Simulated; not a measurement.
## Mg2TeS under changes of volume

One of the cells (28.475 Å³/atom); the others are scaled copies at fixed shape and fractional positions:

```
Te S Mg
1.0
     2.15477    1.24406    7.08151
    -2.15477    1.24406    7.08151
     0.00000   -2.48811    7.08151
Te S Mg
1 1 2
Direct
  0.87690 0.87690 0.87690
  0.37388 0.37388 0.37388
  0.48995 0.48995 0.48995
  0.00928 0.00928 0.00928
```

The cell comes from a database or a generator and needn't be the stable form of this composition.

```yaml
Program: an electronic-structure code
Functional: r2SCAN
Potentials_or_basis: built-in PAW
Cutoff: "500 eV (not typed: the program's choice for these potentials)"
k_mesh: 7 × 7 × 7
Occupations: fermi-dirac, width 0.05 eV
Spin: no spin polarisation
```

```tsv
volume (Å³/atom)	energy over the lowest point (meV/atom)	pressure (GPa)	gap on the mesh (eV)	largest force (eV/Å)
26.766	6.82	2.1	2.23	0.118
27.336	1.53	0.9	2.17	0.077
27.905	0.00	-0.1	2.11	0.039
28.475	1.85	-1.0	2.05	0.038
29.044	6.75	-1.8	2.00	0.073
29.614	14.41	-2.5	1.94	0.106
30.183	?	?	?	?
```

Question: What does the run at 30.183 Å³/atom give?

Answer: Energy over the lowest point 24.55 meV/atom; pressure -3.2 GPa; gap on the mesh 1.89 eV; largest force 0.136 eV/Å.

Worked out: A Birch-Murnaghan fit of order 3 (a polynomial in V^(-2/3)) to the other rows has its minimum at 27.87 Å³/atom with B0 = V·E''(V) = 47 GPa and B' = 4.1 at fixed shape and positions, which overstates the stiffness. It gives 24.54 meV/atom at 30.183 Å³/atom, against the run's 24.55, and -dE/dV = -3.2 GPa, against -3.2. A straight line through the other rows of the gap, of slope -2.85 eV per unit of ln V (its deformation potential), extrapolates to 1.89 eV, against the run's 1.89.

Energies are extrapolated to zero smearing.

Caveats: odd divisions of the mesh miss points on the zone boundary, where band edges often lie, so the gap on the mesh can be too wide; spin-orbit coupling is left out, which moves the levels of the heavy elements; the PAW data sets come from PBE, with cores solved anew for the run's functional, which leaves a small shift of forces and pressure.

A mesh can miss the band edges.

Run times: 7 timed runs behind this (r2SCAN single point; inputs of 4 atoms) took 24 to 33 s of wall time each (median 26 s), on 2 threads of Intel Xeon at 2.5 GHz (Skylake/Cascade Lake). Launch command: `dft run input.yaml --threads 2 --pin off --max-ram 5632MiB --backend cpu --events-out ev --progress --plain --runs-dir out`. The hosts were shared, so the times are rough. The program was a development build.
